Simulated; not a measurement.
# C6H3FGe: a spread of methods and bases

How do the results and run time of C6H3FGe respond when the settings are drawn wide?

Computed with an electronic-structure code, Gaussian basis. Level: the settings change from run to run.

### 1 The relaxed structure

The geometry comes from an earlier relaxation with PBE0-D4 in a triple-zeta def2 set; it is a stationary point, not always the lowest conformer.

SMILES `C#[C][Ge]([F])([C]#C)[C]#C`, 11 atoms, charge 0, spin multiplicity 1.

Atoms are counted from 1 here; the program's logs count them from 0.

Bond lengths: C1–C2 1.203 Å, C1–H9 1.066 Å, C2–Ge3 1.882 Å, Ge3–F4 1.727 Å, Ge3–C5 1.882 Å, Ge3–C7 1.882 Å, C5–C6 1.203 Å, C6–H10 1.066 Å, C7–C8 1.203 Å, C8–H11 1.066 Å. Angles: C2–C1–H9 179.7°, C1–C2–Ge3 179.1°, C2–Ge3–F4 107.2°, C2–Ge3–C5 111.6°, C2–Ge3–C7 111.7°, F4–Ge3–C5 107.2°, F4–Ge3–C7 107.2°, C5–Ge3–C7 111.6°, Ge3–C5–C6 179.1°, C5–C6–H10 179.7°, Ge3–C7–C8 179.1°, C7–C8–H11 179.7°.

### 2 revPBE/def2-mTZVP

Set apart from the defaults: charge +1, multiplicity 2, atoms shaken by 0.03 Å, a grid of angular degree 11, a point charge of 0.50 e beside it, D4 dispersion, high accuracy.

File in.yaml:

```yaml
crystal:
  periodic: [false, false, false]
  atoms:
    - {symbol: C, position_ang: [-0.647278, -0.215604, 2.888791]}
    - {symbol: C, position_ang: [-0.614030, -0.126132, 1.684370]}
    - {symbol: Ge, position_ang: [-0.551194, 0.177590, -0.146102]}
    - {symbol: F, position_ang: [-2.131657, 0.577796, -0.669284]}
    - {symbol: C, position_ang: [0.615136, 1.545549, -0.624363]}
    - {symbol: C, position_ang: [1.320797, 2.462964, -0.982089]}
    - {symbol: C, position_ang: [-0.048300, -1.448936, -1.068290]}
    - {symbol: C, position_ang: [0.241543, -2.482287, -1.628068]}
    - {symbol: H, position_ang: [-0.643278, -0.362456, 3.929866]}
    - {symbol: H, position_ang: [1.986103, 3.254745, -1.267559]}
    - {symbol: H, position_ang: [0.516639, -3.408080, -2.130788]}
basis:
  gaussian: {orbitals: def2-mTZVP, final_grid: {core_spheres: 5, valence_spheres: 4, degree: 11}, point_charges: [{charge: 0.50, position_ang: [6.107, 0.583, 0.814]}]}
total_charge: 1
magnetization: {spin_polarized: true, initial_magnetization: 1}
hamiltonian: {xc: {name: revPBE}, dispersion: d4}
accuracy: high
```

Launch:

```sh
$ dft run in.yaml --threads 4 --pin off --events-out ev --progress --plain --max-ram 11315MiB
```

Output:

```text
Functional definition: revPBE
  name "revPBE"
  cite "Zhang & Yang, Phys. Rev. Lett. 80, 890 (1998) doi:10.1103/PhysRevLett.80.890"
  cite "Perdew, Burke & Ernzerhof, Phys. Rev. Lett. 77, 3865 (1996) doi:10.1103/PhysRevLett.77.3865"
  parameter kappa = 1.245
  parameter beta = 0.06672455060314922
  exchange = pbe_x(kappa = kappa, mu = beta*pi^2/3)
  correlation = pbe_c(beta = beta)
3442 factors; integrals over basis functions are off by at most 1.2e-8 eV
mean field evaluation 1: about -65463.9357 eV, gradient 7.4e1 eV
mean field evaluation 2: about -65388.6166 eV, gradient 1.5e2 eV
mean field evaluation 4: about -65481.1146 eV, gradient 2.7e1 eV
mean field evaluation 8: about -65484.9143 eV, gradient 1.2e1 eV
mean field evaluation 16: about -65486.2849 eV, gradient 3.4e-1 eV
mean field evaluation 32: about -65486.2860 eV, gradient 1.0e-4 eV
mean field evaluation 64: about -65486.2257 eV, gradient 1.8e0 eV
mean field evaluation 96: about -65486.2748 eV, gradient 7.9e-1 eV
mean field -65486.28599685 eV, -2406.5766221853 hartree, gradient 5.0e-8 eV, S^2 0.751719; 10 other end points of the search recorded, 0 dependent functions left out
reference -65486.28600013 eV, -2406.5766223059 hartree; 40, 39 occupied and 138, 139 virtual orbitals, 3442 factors
Total energy: -65487.01610319 eV, -2406.6034530986 hartree
```

Run time: 9 s. Hardware: 4 threads of Intel Xeon 6975P-C, shared host; peak memory 0.82 GiB.

⟨S²⟩ 0.752.

### 3 r2SCAN50/def2-SVP

Set apart from the defaults: unrestricted orbitals.

File in.yaml:

```yaml
crystal:
  periodic: [false, false, false]
  atoms:
    - {symbol: C, position_ang: [-0.638024, -0.221730, 2.884398]}
    - {symbol: C, position_ang: [-0.610203, -0.079919, 1.689753]}
    - {symbol: Ge, position_ang: [-0.538497, 0.136181, -0.178432]}
    - {symbol: F, position_ang: [-2.130346, 0.550243, -0.706073]}
    - {symbol: C, position_ang: [0.597096, 1.554168, -0.670123]}
    - {symbol: C, position_ang: [1.337483, 2.451794, -0.976968]}
    - {symbol: C, position_ang: [-0.064154, -1.465599, -1.045217]}
    - {symbol: C, position_ang: [0.255562, -2.489172, -1.591242]}
    - {symbol: H, position_ang: [-0.667596, -0.346291, 3.942959]}
    - {symbol: H, position_ang: [1.989607, 3.249679, -1.250900]}
    - {symbol: H, position_ang: [0.534372, -3.396254, -2.077454]}
basis:
  gaussian: {orbitals: def2-SVP}
magnetization: {spin_polarized: true, initial_magnetization: 0}
hamiltonian: {xc: {name: r2SCAN50}}
```

The command is unchanged.

Output:

```text
Functional definition: r2SCAN50
  name "r2SCAN50"
  cite "Bursch, Neugebauer, Ehlert & Grimme, J. Chem. Phys. 156, 134105 (2022) doi:10.1063/5.0086040"
  cite "Furness, Kaplan, Ning, Perdew & Sun, J. Phys. Chem. Lett. 11, 8208 (2020) doi:10.1021/acs.jpclett.0c02405"
  cite "Furness, Kaplan, Ning, Perdew & Sun, J. Phys. Chem. Lett. 11, 9248 (2020) doi:10.1021/acs.jpclett.0c03077"
  parent r2scan
  parameter a = 0.5
  parameter k0 = 0.174
  parameter k1 = 0.065
  parameter a1 = 4.9479
  exchange = (1 - a)*r2scan_x(k0 = k0, k1 = k1, a1 = a1) + a*exact_x
  correlation = r2scan_c
1469 factors; integrals over basis functions are off by at most 1.3e-3 eV
mean field evaluation 1: about -65472.2207 eV, gradient 3.7e1 eV
mean field evaluation 2: about -65474.8318 eV, gradient 3.1e1 eV
mean field evaluation 4: about -65478.4562 eV, gradient 2.4e0 eV
mean field evaluation 8: about -65478.5617 eV, gradient 5.3e-2 eV
mean field evaluation 16: about -65478.5617 eV, gradient 3.7e-5 eV
mean field -65478.56172033 eV, -2406.2927602587 hartree, gradient 3.7e-5 eV, S^2 0.000000; 0 other end points of the search recorded, 0 dependent functions left out
reference -65478.56172722 eV, -2406.2927605121 hartree; 40, 40 occupied and 105, 105 virtual orbitals, 1469 factors
Total energy: -65478.56172722 eV, -2406.2927605121 hartree
```

It took 3.4 s on 4 threads of Intel Xeon 6975P-C, shared host; peak memory 0.7 GiB.

⟨S²⟩ 0.000.

### 4 revPBE0/cc-pVTZ-DK

Options: a point charge of -1.00 e beside it, high accuracy.

in.yaml: that of step 3 with these lines changed.

```diff
@@ -15,4 +15,4 @@
 basis:
-  gaussian: {orbitals: def2-SVP}
-magnetization: {spin_polarized: true, initial_magnetization: 0}
-hamiltonian: {xc: {name: r2SCAN50}}
+  gaussian: {orbitals: cc-pVTZ-DK, point_charges: [{charge: -1.00, position_ang: [5.765, -0.840, -0.230]}]}
+hamiltonian: {xc: {name: revPBE0}}
+accuracy: high
```

The command is unchanged.

Output:

```text
Functional definition: revPBE0
  name "revPBE0"
  cite "Zhang & Yang, Phys. Rev. Lett. 80, 890 (1998) doi:10.1103/PhysRevLett.80.890"
  cite "Adamo & Barone, J. Chem. Phys. 110, 6158 (1999) doi:10.1063/1.478522"
  cite "Perdew, Burke & Ernzerhof, Phys. Rev. Lett. 77, 3865 (1996) doi:10.1103/PhysRevLett.77.3865"
  parameter a = 0.25
  parameter kappa = 1.245
  parameter beta = 0.06672455060314922
  exchange = (1 - a)*pbe_x(kappa = kappa, mu = beta*pi^2/3) + a*exact_x
  correlation = pbe_c(beta = beta)
4686 factors; integrals over basis functions are off by at most 1.1e-8 eV
mean field evaluation 1: about -66082.3953 eV, gradient 7.7e1 eV
mean field evaluation 2: about -66079.7367 eV, gradient 8.8e1 eV
mean field evaluation 4: about -66094.1322 eV, gradient 9.3e0 eV
mean field evaluation 8: about -66094.6167 eV, gradient 1.4e0 eV
mean field evaluation 16: about -66094.6207 eV, gradient 5.5e-4 eV
mean field -66094.62073468 eV, -2428.9325114566 hartree, gradient 8.2e-8 eV, S^2 0.000000; 0 other end points of the search recorded, 0 dependent functions left out
reference -66094.62073902 eV, -2428.9325116161 hartree; 40, 40 occupied and 255, 255 virtual orbitals, 4686 factors
Total energy: -66094.62073902 eV, -2428.9325116161 hartree
Relativity: scalar
```

Wall time 12 s (4 threads of Intel Xeon 6975P-C, shared host); peak memory 2.5 GiB.

### 5 revPBE/def2-SVP

Set apart from the defaults: a point charge of 0.50 e beside it, D4 dispersion, relativity set to none, high accuracy, the search for lower states set to light.

in.yaml: that of step 4 with these lines changed.

```diff
@@ -15,4 +15,6 @@
 basis:
-  gaussian: {orbitals: cc-pVTZ-DK, point_charges: [{charge: -1.00, position_ang: [5.765, -0.840, -0.230]}]}
-hamiltonian: {xc: {name: revPBE0}}
+  gaussian: {orbitals: def2-SVP, point_charges: [{charge: 0.50, position_ang: [4.726, 0.031, -0.952]}]}
+hamiltonian: {xc: {name: revPBE}, dispersion: d4, pseudopotentials: {relativity: none}}
 accuracy: high
+scf: {lower_state_search: light}
+output: {forces: true}
```

Launched as before.

Output:

```text
Functional definition: revPBE
  name "revPBE"
  cite "Zhang & Yang, Phys. Rev. Lett. 80, 890 (1998) doi:10.1103/PhysRevLett.80.890"
  cite "Perdew, Burke & Ernzerhof, Phys. Rev. Lett. 77, 3865 (1996) doi:10.1103/PhysRevLett.77.3865"
  parameter kappa = 1.245
  parameter beta = 0.06672455060314922
  exchange = pbe_x(kappa = kappa, mu = beta*pi^2/3)
  correlation = pbe_c(beta = beta)
3044 factors; integrals over basis functions are off by at most 4.5e-9 eV
mean field evaluation 1: about -65464.9080 eV, gradient 7.9e1 eV
mean field evaluation 2: about -65449.0489 eV, gradient 1.2e2 eV
mean field evaluation 4: about -65479.6517 eV, gradient 1.6e1 eV
mean field evaluation 8: about -65480.2754 eV, gradient 5.2e-1 eV
mean field evaluation 16: about -65480.2652 eV, gradient 9.9e-4 eV
mean field -65480.26519124 eV, -2406.3553616602 hartree, gradient 4.6e-8 eV, S^2 0.000000; 0 other end points of the search recorded, 0 dependent functions left out
the calculation of the forces begins
reference -65480.26519625 eV, -2406.3553618445 hartree; 40, 40 occupied and 105, 105 virtual orbitals, 3044 factors
Total energy: -65481.05783881 eV, -2406.3844909210 hartree
Atom 0 at    -0.638024    -0.221730     2.884398 Å, force    -0.038299    -0.230666     1.950981 eV/Å
Atom 1 at    -0.610203    -0.079919     1.689753 Å, force     0.155030     0.275971    -2.313855 eV/Å
Atom 2 at    -0.538497     0.136181    -0.178432 Å, force     0.179088    -0.227607     0.328214 eV/Å
Atom 3 at    -2.130346     0.550243    -0.706073 Å, force    -0.818032     0.241224    -0.312479 eV/Å
Atom 4 at     0.597096     1.554168    -0.670123 Å, force    -1.241809    -1.706934     0.560449 eV/Å
Atom 5 at     1.337483     2.451794    -0.976968 Å, force     1.291362     1.489704    -0.521721 eV/Å
Atom 6 at    -0.064154    -1.465599    -1.045217 Å, force    -0.481778     1.964636     1.030312 eV/Å
Atom 7 at     0.255562    -2.489172    -1.591242 Å, force     0.554176    -1.692184    -0.910145 eV/Å
Atom 8 at    -0.667596    -0.346291     3.942959 Å, force    -0.036970    -0.077179     0.655527 eV/Å
Atom 9 at     1.989607     3.249679    -1.250900 Å, force     0.344427     0.539635    -0.169908 eV/Å
Atom 10 at     0.534372    -3.396254    -2.077454 Å, force     0.134257    -0.573918    -0.300639 eV/Å
Dipole moment:     0.341647    -0.147790     0.204874 e Å
```

Wall time 3.4 s (4 threads of Intel Xeon 6975P-C, shared host); peak memory 0.52 GiB.

Largest force 2.335 eV/Å, dipole 2.04 D.

### 6 PBE-QIDH/def2-TZVP

in.yaml: that of step 5 with these lines changed.

```diff
@@ -15,6 +15,3 @@
 basis:
-  gaussian: {orbitals: def2-SVP, point_charges: [{charge: 0.50, position_ang: [4.726, 0.031, -0.952]}]}
-hamiltonian: {xc: {name: revPBE}, dispersion: d4, pseudopotentials: {relativity: none}}
-accuracy: high
-scf: {lower_state_search: light}
-output: {forces: true}
+  gaussian: {orbitals: def2-TZVP}
+hamiltonian: {xc: {name: PBE-QIDH}}
```

The command is unchanged.

Output:

```text
Functional definition: PBE-QIDH
  name "PBE-QIDH"
  cite "Brémond, Sancho-García, Pérez-Jiménez & Adamo, J. Chem. Phys. 141, 031101 (2014) doi:10.1063/1.4890314"
  cite "Perdew, Burke & Ernzerhof, Phys. Rev. Lett. 77, 3865 (1996) doi:10.1103/PhysRevLett.77.3865"
  parameter a = 3^(-1/3)
  parameter c = 1/3
  exchange = (1 - a)*pbe_x + a*exact_x
  correlation = (1 - c)*pbe_c + c*(mp2_os + mp2_ss)
1869 factors; integrals over basis functions are off by at most 9.2e-4 eV
mean field evaluation 1: about -65455.8695 eV, gradient 5.7e1 eV
mean field evaluation 2: about -65456.2897 eV, gradient 5.7e1 eV
mean field evaluation 4: about -65462.7356 eV, gradient 8.8e0 eV
mean field evaluation 8: about -65462.8699 eV, gradient 1.4e0 eV
mean field evaluation 16: about -65462.8741 eV, gradient 2.8e-4 eV
mean field -65462.87412032 eV, -2405.7162515921 hartree, gradient 2.8e-6 eV, S^2 0.000000; 0 other end points of the search recorded, 0 dependent functions left out
16 core orbitals not correlated: weight in the atoms' cores, before any rotation towards them, 1.000 or more for the frozen orbitals, at most 0.000 for the correlated occupied ones
reference -65462.87413513 eV, -2405.7162521364 hartree; 24, 24 occupied and 243, 243 virtual orbitals, 1869 factors
second order -42.45674275 eV of doubles, -0.00000000 eV of singles
Total energy: -65477.02638272 eV, -2406.2363376423 hartree
```

It took 6 s on 4 threads of Intel Xeon 6975P-C, shared host; peak memory 0.94 GiB.

[end of part 1 of 2]
